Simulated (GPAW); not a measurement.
NaFeO3:

```
Fe Na O
1.0
     3.83048    0.00000    0.00000
     0.00000    3.83048    0.00000
     0.00000    0.00000    3.83048
Fe Na O
1 1 3
Direct
  0.50000 0.50000 0.50000
  0.00000 0.00000 0.00000
  0.00000 0.50000 0.50000
  0.50000 0.00000 0.50000
  0.50000 0.50000 0.00000
```

The cell comes from a database or a generator and needn't be the stable form of this composition.

```yaml
Program: GPAW 26.7.0
Task: relaxation of cell and atoms
Functional: PBEsol
Potentials_or_basis: PAW data sets generated in the run's folder for this functional
Cutoff: 800 eV
Basis: pw
k_mesh: 5 × 5 × 5
Occupations: fermi-dirac, width 0.05 eV
Spin: collinear spin, ferromagnetic start
Starting_moments: "[3.0, 0.0, 0.0, 0.0, 0.0] μB"
```

At the start: pressure -12.9 GPa; volume 11.24 Å³/atom.

Question: Where does the relaxation end?

Answer: Over 4 steps the energy falls by 46.1 meV/atom and the volume is 10.13 Å³/atom (-9.9 %); space group Pm-3m (No. 221, to 0.05 Å); moment 3.80 μB per cell.

Step by step:
```tsv
step	energy change (eV)	largest force (eV/Å)	pressure (GPa)	volume (Å³)
1	0.0000	0.0000	-12.95	56.20
2	-0.0334	0.0000	-12.13	55.77
3	-0.2291	0.0000	1.00	50.29
4	-0.2304	0.0000	-0.12	50.65
```

Final structure:
```xyz
5
Lattice="3.7000 0.0000 0.0000 0.0000 3.7000 0.0000 0.0000 0.0000 3.7000" Properties=species:S:1:pos:R:3 pbc="T T T"
Fe    1.8500    1.8500    1.8500
Na    0.0000    0.0000    0.0000
O     0.0000    1.8500    1.8500
O     1.8500    0.0000    1.8500
O     1.8500    1.8500    0.0000
```

Caveat: each step starts from the last one's moments, so a moment once lost doesn't come back; the real-space grid changes only in steps as the cell moves; a cell with one magnetic atom can't hold antiferromagnetic order, which such compounds often take.

The PBEsol cell relaxation behind this (5 atoms in its input) took 3.9 min of wall time on one thread of Intel Xeon Platinum 8259CL (Skylake/Cascade Lake). The host was shared with other jobs, which can slow a run.
